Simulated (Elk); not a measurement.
# Mg3Si (Pmm2) in Elk: reference runs, part 2 of 2

Elk 11.2.3 (patched build).

**3. Single point, PBEsol (atoms moved at random, drawn with an rms of 0.05 Å)**

The input, elk.in:

```
tasks
  0

xctype
  22

rgkmax
  8.0

gmaxvr
  14.0

lmaxapw
  10

lmaxo
  10

nrmtscf
  1.5

nempty
  8

epspot
  1e-06

epsengy
  1e-05

maxscl
  120

stype
  3

swidth
  0.001837466

tforce
  .true.

sppath
  './'

avec
  5.90964791296 0.00000000000 0.00000000000
  0.00000000000 9.32616125244 0.00000000000
  0.00000000000 0.00000000000 9.81965378126

atoms
  2
  'Si.in'
  1
  0.5035710000 -0.0086240000 0.1565440000   0.000 0.000 0.000
  'Mg.in'
  3
  0.5006690000 0.5024860000 0.8293300000   0.000 0.000 0.000
  -0.0016810000 0.5037700000 0.3265720000   0.000 0.000 0.000
  0.0066000000 -0.0028630000 0.6745470000   0.000 0.000 0.000

ngridk
  9 6 5
```

The input, Si.in:

```
 'Si'                                       : spsymb
 'silicon'                                  : spname
  -14.0000                                  : spzn
   51196.73458                              : spmass
  0.534522E-06    2.2000    46.0261    400    : rminsp, rmt, rmaxsp, nrmt
   7                                        : nstsp
   1   0   1   2.00000  T                   : nsp, lsp, ksp, occsp, spcore
   2   0   1   2.00000  T
   2   1   1   2.00000  T
   2   1   2   4.00000  T
   3   0   1   2.00000  F
   3   1   1   1.00000  F
   3   1   2   1.00000  F
   1                                        : apword
    0.1500   0  F                           : apwe0, apwdm, apwve
   0                                        : nlx
  3    : nlorb
   0   2                                    : lorbl, lorbord
    0.1500   0  F                           : lorbe0, lorbdm, lorbve
    0.1500   1  F
   1   2                                    : lorbl, lorbord
    0.1500   0  F                           : lorbe0, lorbdm, lorbve
    0.1500   1  F
   2   2
    0.3000   0  F
    0.3000   1  F
```

The input, Mg.in:

```
 'Mg'                                       : spsymb
 'magnesium'                                : spname
  -12.0000                                  : spzn
   44305.30466                              : spmass
  0.577350E-06    2.2000    43.7580    400    : rminsp, rmt, rmaxsp, nrmt
   5                                        : nstsp
   1   0   1   2.00000  T                   : nsp, lsp, ksp, occsp, spcore
   2   0   1   2.00000  F
   2   1   1   2.00000  F
   2   1   2   4.00000  F
   3   0   1   2.00000  F
   1                                        : apword
    0.1500   0  F                           : apwe0, apwdm, apwve
   0                                        : nlx
  5    : nlorb
   0   2                                    : lorbl, lorbord
    0.1500   0  F                           : lorbe0, lorbdm, lorbve
    0.1500   1  F
   1   2                                    : lorbl, lorbord
    0.1500   0  F                           : lorbe0, lorbdm, lorbve
    0.1500   1  F
   0   2                                    : lorbl, lorbord
    0.1500   0  F                           : lorbe0, lorbdm, lorbve
   -2.9139   0  T
   1   2                                    : lorbl, lorbord
    0.1500   0  F                           : lorbe0, lorbdm, lorbve
   -1.7134   0  T
   2   2
    0.3000   0  F
    0.3000   1  F
```

Potentials or basis: APW+lo.

Started as:

```bash
$ OMP_NUM_THREADS=4 elk
```

INFO.OUT:

```text
┌─────────────────────────┐
│ Elk code version 11.2.3 │
└─────────────────────────┘

All units are atomic (Hartree, Bohr, etc.)

┌─────────────────────────────────────────────────┐
│ Ground-state run starting from atomic densities │
└─────────────────────────────────────────────────┘

Lattice vectors :
   5.909647913       0.000000000       0.000000000
   0.000000000       9.326161252       0.000000000
   0.000000000       0.000000000       9.819653781

Reciprocal lattice vectors :
   1.063208062       0.000000000       0.000000000
   0.000000000      0.6737161343       0.000000000
   0.000000000       0.000000000      0.6398581301

Unit cell volume      :    541.2036329
Brillouin zone volume :   0.4583306511

Muffin-tin inner radius fraction :   0.1000000000E-01

Nuclei treated as point charges

Species : 1 (Si)
 parameters loaded from : Si.in
 name : silicon
 nuclear charge    :   -14.00000000
 electronic charge :    14.00000000
 atomic mass :    51196.73458
 muffin-tin radius :    2.200000000
 number of radial points in muffin-tin :    597
 inner part over the whole radius :   0.9879555345E-02
 number on inner part of muffin-tin    :    421
[... 228 lines left out ...]
RMS change in Kohn-Sham potential (target) :   0.1179988345E-06 (  0.1000000000E-05)
Absolute change in total energy (target)   :   0.8756473790E-05 (  0.1000000000E-04)

Convergence targets achieved

┌──────────────────┐
│ Loop number : 15 │
└──────────────────┘

Energies :
 Fermi                       :     0.17573111456006
 sum of occupied eigenvalues :     -474.00858855338
 electron kinetic            :      890.39124695734
 core electron kinetic       :      688.77572673946
 Coulomb                     :     -1711.2749653862
 Coulomb potential           :     -1275.3276479946
 nuclear-nuclear             :     -175.99302921703
 electron-nuclear            :     -1799.0469565266
 Madelung                    :     -1073.6111413889
 xc potential                :     -89.072187516123
 exchange                    :     -66.118726861116
 correlation                 :     -2.2040095952274
 electron entropic           :    -0.62670869012697E-03
 total energy                :     -889.20708159386
[... 10 lines left out ...]
 core                        :    16.00000000
 valence                     :    34.00000000
 interstitial                :    6.471997230
 muffin-tins (core leakage)
  species : 1 (Si)
   atom 1                    :    12.03565336     (  0.1310400287E-02)
  species : 2 (Mg)
   atom 1                    :    10.51857040     ( -0.3406489073E-06)
   atom 2                    :    10.48366001     ( -0.3406489095E-06)
   atom 3                    :    10.49011900     ( -0.3406489073E-06)
 total in muffin-tins        :    43.52800277
 total calculated charge     :    49.99869069
 total charge                :    50.00000000
 error                       :   0.1309307242E-02

┌──────────────────────────────┐
│ Self-consistent loop stopped │
└──────────────────────────────┘

Warning : core states of species 1 leak from the muffin-tin :   0.1310400287E-02

Wrote STATE.OUT

Warning : forces can be off the total's slope at a low rgkmax or by a GGA

Forces :
 species :    1 (Si)
  atom :    1
   Hellmann-Feynman          :     0.00042438    0.00336871    0.00418184
   IBS                       :    -0.00050424   -0.00157847   -0.00269425
   total force               :    -0.00007986    0.00179024    0.00148758
   total magnitude           :     0.00232900
 species :    2 (Mg)
  atom :    1
   Hellmann-Feynman          :    -0.00017276    0.00238795   -0.01102273
   IBS                       :     0.00047869   -0.00454887    0.01540669
   total force               :     0.00030594   -0.00216093    0.00438397
   total magnitude           :     0.00489718
  atom :    2
   Hellmann-Feynman          :    -0.00039423    0.00426071    0.01532173
   IBS                       :     0.00058652   -0.00619235   -0.01929933
   total force               :     0.00019229   -0.00193164   -0.00397760
   total magnitude           :     0.00442601
  atom :    3
   Hellmann-Feynman          :     0.00028828   -0.00150032    0.00865844
   IBS                       :    -0.00070665    0.00380266   -0.01055239
   total force               :    -0.00041837    0.00230234   -0.00189395
   total magnitude           :     0.00301045
```

stdout:

```text
┌─────────────────────────────────┐
│ Elk code version 11.2.3 started │
└─────────────────────────────────┘

Info(readinput): the functional depends on the density's gradient
 twice the muffin-tin radial points are taken where nrmtscf is not given

┌──────────────────┐
│ Current task : 0 │
└──────────────────┘

Info(findsymcrys): atomic basis shift (lattice) :
  0.4964290000      0.8624000000E-02  0.8434560000
See GEOMETRY.OUT for new atomic positions

┌──────────────────┐
│ Elk code stopped │
└──────────────────┘
```

EQATOMS.OUT:

```text
Species :    1 (Si)
 atom    1 is equivalent to atom(s)
   1

Species :    2 (Mg)
 atom    1 is equivalent to atom(s)
   1
 atom    2 is equivalent to atom(s)
   2
 atom    3 is equivalent to atom(s)
   3
```

Hardware: 4 threads of Arm Neoverse V1, shared host.

Results:

```
Free energy                          : -24196.5573 eV
Largest force                        : 0.252 eV/Å
Band gap on the k mesh               : none (metal or under the smearing width)
Density of states at the Fermi level : 2.12 states/eV per cell
```

Forces on the atoms (eV/Å):
```
Si  -0.004  0.092  0.076
Mg   0.016 -0.111  0.225
Mg   0.010 -0.099 -0.205
Mg  -0.022  0.118 -0.097
```

Caveat: forces at this basis size can be off by some per cent; some core charge leaks from the spheres.
